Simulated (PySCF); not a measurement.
**singlet CH4As+ at 6 levels**

Aim: a comparison of 6 runs (BLYP/aug-cc-pVDZ, PBE/aug-cc-pVDZ, PBE0/aug-cc-pVDZ, SVWN5/aug-cc-pVDZ, TPSS/aug-cc-pVDZ, CCSD(T)/aug-cc-pVDZ) of singlet CH4As+. Input form: a Python script.

Program for the calculation: PySCF 2.14.0.

4 further runs of the same task are left out: 4 set aside as unsound or not needed.

**1. The structure to begin with**

CH4As+ has 6 atoms, charge +1, and is taken as a singlet. As SMILES of the parent species, `C[AsH]`. The shape is that of a PBE0-D4/def2-TZVP optimisation. That shape belongs to the parent species and isn't relaxed for this state.

Bond lengths: C1–As2 1.967 Å, C1–H3 1.091 Å, C1–H4 1.090 Å, C1–H5 1.091 Å, As2–H6 1.530 Å. Angles: C1–As2–H6 94.2°, As2–C1–H3 110.3°, As2–C1–H4 109.1°, As2–C1–H5 110.4°, H3–C1–H4 109.2°, H3–C1–H5 108.6°, H4–C1–H5 109.2°.

**2. A single-point energy at BLYP/aug-cc-pVDZ (run 1)**

The input, job.py:

```python
from pyscf import gto, dft

mol = gto.M(
    atom='''
C      0.042141    -0.686726    -0.811259
As     0.603579     0.229224     2.747284
H     -1.954166    -0.499833    -1.293518
H      0.629657    -2.638058    -1.105112
H      1.136859     0.545186    -2.050731
H     -0.378323     2.929264     2.426030
''',
    charge=1,
    basis='aug-cc-pvdz',
    max_memory=1860,
    spin=0,
    unit='bohr',
    verbose=3,
)

mf = dft.RKS(mol)
mf.xc = 'blyp'
mf.conv_tol = 1e-10
mf.grids.level = 5
mf.kernel()
if not mf.converged:
    mf = mf.newton().run(mf.mo_coeff, mf.mo_occ)

etot = mf.e_tot
print('E = %.10f Eh' % etot)
```

Command:

```sh
OMP_NUM_THREADS=1 python job.py
```

The log of the run:

```text
converged SCF energy = -2276.03541033494
E = -2276.0354103349 Eh
```

Run time: 13 s. Hardware: 1 thread of Arm Neoverse V2, shared host; peak memory 0.47 GiB.

**3. A single-point energy at PBE/aug-cc-pVDZ (run 2)**

The input, job.py:

```python
from pyscf import gto, dft

mol = gto.M(
    atom=[
    ('C', (0.022300, -0.363400, -0.429300)),
    ('As', (0.319400, 0.121300, 1.453800)),
    ('H', (-1.034100, -0.264500, -0.684500)),
    ('H', (0.333200, -1.396000, -0.584800)),
    ('H', (0.601600, 0.288500, -1.085200)),
    ('H', (-0.200200, 1.550100, 1.283800)),
],
    spin=0,
    verbose=3,
    basis='aug-cc-pvdz',
    max_memory=1860,
    charge=1,
)

mf = dft.RKS(mol, xc='pbe')
mf.grids.level = 5
mf.conv_tol = 1e-10
mf.kernel()
if not mf.converged:
    mf = mf.newton().run(mf.mo_coeff, mf.mo_occ)

energy = mf.e_tot
print('E(%s) = %.9f' % ('PBE', energy))
```

Command:

```sh
OMP_NUM_THREADS=1 python job.py
```

The log of the run:

```text
converged SCF energy = -2275.61333009127
E(PBE) = -2275.613330091
```

It took 14 s on 1 thread of Arm Neoverse V2, shared host; peak memory 0.47 GiB.

Runs 3 to 4 aren't shown in full; the table further down has their settings and results.

**4. The energy at TPSS/aug-cc-pVDZ (run 5)**

The input, run.py:

```python
from pyscf import gto, dft

mol = gto.M(
    atom='''
C      0.042141    -0.686726    -0.811259
As     0.603579     0.229224     2.747284
H     -1.954166    -0.499833    -1.293518
H      0.629657    -2.638058    -1.105112
H      1.136859     0.545186    -2.050731
H     -0.378323     2.929264     2.426030
''',
    max_memory=1860,
    verbose=4,
    charge=1,
    unit='bohr',
    spin=0,
    basis='aug-cc-pvdz',
)

myscf = dft.RKS(mol, xc='tpss')
myscf.conv_tol = 1e-10
myscf.grids.level = 5
myscf.kernel()
if not myscf.converged:
    myscf = myscf.newton().run(myscf.mo_coeff, myscf.mo_occ)

energy = myscf.e_tot
print('E = %.10f Eh' % energy)
```

Command:

```sh
OMP_NUM_THREADS=1 python run.py
```

The log of the run:

```text
PySCF version 2.14.0

[INPUT] num. atoms = 6
[INPUT] num. electrons = 42
[INPUT] charge = 1
[INPUT] spin (= nelec alpha-beta = 2S) = 0
[INPUT] symmetry False subgroup None
[INPUT] Mole.unit = bohr
[INPUT] Symbol           X                Y                Z      unit          X                Y                Z       unit  Magmom
[INPUT]  1 C      0.022300056845  -0.363399749346  -0.429299774954 AA    0.042141000000  -0.686726000000  -0.811259000000 Bohr   0.0
[INPUT]  2 As     0.319400251790   0.121300116996   1.453800084725 AA    0.603579000000   0.229224000000   2.747284000000 Bohr   0.0
[INPUT]  3 H     -1.034100113555  -0.264500232866  -0.684500247515 AA   -1.954166000000  -0.499833000000  -1.293518000000 Bohr   0.0
[INPUT]  4 H      0.333200135096  -1.396000174685  -0.584800085914 AA    0.629657000000  -2.638058000000  -1.105112000000 Bohr   0.0
[INPUT]  5 H      0.601599874829   0.288500006913  -1.085200110927 AA    1.136859000000   0.545186000000  -2.050731000000 Bohr   0.0
[INPUT]  6 H     -0.200199909967   1.550099753568   1.283799789008 AA   -0.378323000000   2.929264000000   2.426030000000 Bohr   0.0

nuclear repulsion = 96.5819807336352
number of shells = 37
number of NR pGTOs = 165
number of NR cGTOs = 95
basis = aug-cc-pvdz
ecp = {}

******** <class 'pyscf.dft.rks.RKS'> ********
method = RKS
initial guess = minao
damping factor = 0
level_shift factor = 0
DIIS = <class 'pyscf.scf.diis.CDIIS'>
diis_start_cycle = 1
diis_space = 8
diis_damp = 0
SCF conv_tol = 1e-10
SCF conv_tol_grad = None
SCF max_cycles = 50
direct_scf = True
direct_scf_tol = 1e-13
XC library pyscf.dft.libxc version 7.0.0
    S. Lehtola, C. Steigemann, M. J.T. Oliveira, and M. A.L. Marques.,  SoftwareX 7, 1–5 (2018)
XC functionals = tpss
    J. Tao, J. P. Perdew, V. N. Staroverov, and G. E. Scuseria.,  Phys. Rev. Lett. 91, 146401 (2003)
    J. Tao, J. P. Perdew, V. N. Staroverov, and G. E. Scuseria.,  Phys. Rev. Lett. 91, 146401 (2003)
radial grids:
    Treutler-Ahlrichs [JCP 102, 346 (1995); DOI:10.1063/1.469408] (M4) radial grids

becke partition: Becke, JCP 88, 2547 (1988); DOI:10.1063/1.454033
pruning grids: <function nwchem_prune>
grids dens level: 5
symmetrized grids: False
atomic radii adjust function: <function treutler_atomic_radii_adjust>
small_rho_cutoff = 0
Set gradient conv threshold to 1e-05
Initial guess from minao.
tot grids = 181880
init E= -2275.47217912158
  HOMO = -0.305810802115949  LUMO = -0.204673253784127  gap/eV = 2.75209
cycle= 1 E= -2275.9228939346  delta_E= -0.451  |g|= 0.424  |ddm|= 2.79
  HOMO = -0.507405246277608  LUMO = -0.473729381825968  gap/eV = 0.91637
cycle= 2 E= -2275.56309982727  delta_E= 0.36  |g|= 1.08  |ddm|= 1.51
  HOMO = -0.513073497836591  LUMO = -0.438195849842587  gap/eV = 2.03752
cycle= 3 E= -2275.97335660854  delta_E= -0.41  |g|= 0.0824  |ddm|= 1.14
  HOMO = -0.510896310387915  LUMO = -0.437590543085357  gap/eV = 1.99475
cycle= 4 E= -2275.97619950689  delta_E= -0.00284  |g|= 0.0298  |ddm|= 0.185
  HOMO = -0.512161701976417  LUMO = -0.439106130319373  gap/eV = 1.98794
cycle= 5 E= -2275.97648759289  delta_E= -0.000288  |g|= 0.00838  |ddm|= 0.0373
  HOMO = -0.510846071760971  LUMO = -0.437772867363208  gap/eV = 1.98842
cycle= 6 E= -2275.97651201689  delta_E= -2.44e-05  |g|= 0.0017  |ddm|= 0.0116
  HOMO = -0.510982714604105  LUMO = -0.437867588617613  gap/eV = 1.98956
cycle= 7 E= -2275.97651293784  delta_E= -9.21e-07  |g|= 0.000272  |ddm|= 0.00251
  HOMO = -0.511012403137546  LUMO = -0.437891245711022  gap/eV = 1.98973
cycle= 8 E= -2275.97651296726  delta_E= -2.94e-08  |g|= 7.31e-05  |ddm|= 0.000632
  HOMO = -0.511011555894231  LUMO = -0.437888985301587  gap/eV = 1.98977
cycle= 9 E= -2275.9765129697  delta_E= -2.44e-09  |g|= 6.97e-06  |ddm|= 0.00013
  HOMO = -0.511010226373492  LUMO = -0.4378880869892  gap/eV = 1.98975
cycle= 10 E= -2275.97651296973  delta_E= -3.41e-11  |g|= 1.79e-06  |ddm|= 1.3e-05
  HOMO = -0.511010325293282  LUMO = -0.437888194233476  gap/eV = 1.98975
Extra cycle  E= -2275.97651296972  delta_E= 7.73e-12  |g|= 2.2e-06  |ddm|= 6.87e-06
converged SCF energy = -2275.97651296972
E = -2275.9765129697 Eh
```

Run time: 28 s. Hardware: 1 thread of Arm Neoverse V2, shared host; peak memory 0.51 GiB.

**5. A single-point energy at CCSD(T)/aug-cc-pVDZ (run 6)**

The input, calc.py:

```python
from pyscf import gto, cc

mol = gto.M(
    atom=[
    ('C', (0.022300, -0.363400, -0.429300)),
    ('As', (0.319400, 0.121300, 1.453800)),
    ('H', (-1.034100, -0.264500, -0.684500)),
    ('H', (0.333200, -1.396000, -0.584800)),
    ('H', (0.601600, 0.288500, -1.085200)),
    ('H', (-0.200200, 1.550100, 1.283800)),
],
    max_memory=1860,
    charge=1,
    spin=0,
    verbose=4,
    basis='aug-cc-pvdz',
)

mf = mol.RHF()
mf.conv_tol = 1e-10
mf.kernel()
if not mf.converged:
    mf = mf.newton().run(mf.mo_coeff, mf.mo_occ)

mycc = cc.CCSD(mf, frozen=10)
mycc.kernel()
e_t = mycc.ccsd_t()
etot = mycc.e_tot + e_t
print('E = %.10f Eh' % etot)
```

Command:

```sh
OMP_NUM_THREADS=1 python calc.py
```

The log of the run:

```text
PySCF version 2.14.0

[... 60 lines left out ...]
converged SCF energy = -2274.05135730554
[... 1 line left out ...]
******** <class 'pyscf.cc.ccsd.CCSD'> ********
CC2 = 0
CCSD nocc = 11, nmo = 85
frozen orbitals 10
max_cycle = 50
direct = 0
conv_tol = 1e-07
conv_tol_normt = 1e-05
diis_space = 6
diis_start_cycle = 0
diis_start_energy_diff = 1e+09
Init t2, MP2 energy = -2274.31279324756  E_corr(MP2) -0.261435942016764
Init E_corr(CCSD) = -0.261435942016942
cycle = 1  E_corr(CCSD) = -0.286336312626166  dE = -0.0249003706  norm(t1,t2) = 0.0532285
cycle = 2  E_corr(CCSD) = -0.294953193078625  dE = -0.00861688045  norm(t1,t2) = 0.0207285
cycle = 3  E_corr(CCSD) = -0.298579999743208  dE = -0.00362680666  norm(t1,t2) = 0.0109154
cycle = 4  E_corr(CCSD) = -0.299359188322518  dE = -0.000779188579  norm(t1,t2) = 0.00366496
cycle = 5  E_corr(CCSD) = -0.29913494163329  dE = 0.000224246689  norm(t1,t2) = 0.00159629
cycle = 6  E_corr(CCSD) = -0.299090209110383  dE = 4.47325229e-05  norm(t1,t2) = 0.000445214
cycle = 7  E_corr(CCSD) = -0.299105629740743  dE = -1.54206304e-05  norm(t1,t2) = 0.000167744
cycle = 8  E_corr(CCSD) = -0.299105335164648  dE = 2.94576095e-07  norm(t1,t2) = 4.69666e-05
cycle = 9  E_corr(CCSD) = -0.299103661282674  dE = 1.67388197e-06  norm(t1,t2) = 1.8085e-05
cycle = 10  E_corr(CCSD) = -0.299103587063966  dE = 7.42187081e-08  norm(t1,t2) = 5.99319e-06
CCSD converged
E(CCSD) = -2274.350460892605  E_corr = -0.2991035870639656
CCSD(T) correction = -0.00953319265062884
E = -2274.3599940853 Eh
```

Wall time 32 s (1 thread of Arm Neoverse V2, shared host); peak memory 0.53 GiB.

**6. All runs side by side**

```csv
run,level,integration grid,frozen core orbitals,energy (Eh),HOMO energy (eV),LUMO energy (eV),HOMO–LUMO gap (eV),wall time
1,BLYP/aug-cc-pVDZ,5,–,-2276.035410,-13.68,-11.90,1.77,13 s
2,PBE/aug-cc-pVDZ,5,–,-2275.613330,-13.79,-11.97,1.82,14 s
3,PBE0/aug-cc-pVDZ,5,–,-2275.685751,-14.96,-11.03,3.94,14 s
4,SVWN5/aug-cc-pVDZ,5,–,-2272.325667,-13.87,-12.18,1.68,9 s
5,TPSS/aug-cc-pVDZ,5,–,-2275.976513,-13.91,-11.92,1.99,28 s
6,CCSD(T)/aug-cc-pVDZ,–,10,-2274.359994,-17.58,-7.34,10.24,32 s
```

**7. Results**

| quantity | value |
| --- | --- |
| run 6: total energy | -2274.35999 Eh |
| run 6: HOMO energy (Hartree–Fock orbitals) | -17.58 eV |
| run 6: LUMO energy (Hartree–Fock orbitals) | -7.34 eV |
| run 6: HOMO–LUMO gap (Hartree–Fock orbitals) | 10.24 eV |
| run 6: correlation energy (10 core orbitals frozen) | -308.6 mEh |
| run 6: (T) correction | -9.53 mEh |
| run 6: T1 diagnostic | 0.011 |

In words: Over runs 1, 2, 3, 4, 5 the HOMO–LUMO gap runs from 1.68 eV (SVWN5/aug-cc-pVDZ) to 3.94 eV (PBE0/aug-cc-pVDZ). Totals of different functionals can't be ranked against each other. All runs together took 1.8 min, the longest 32 s.
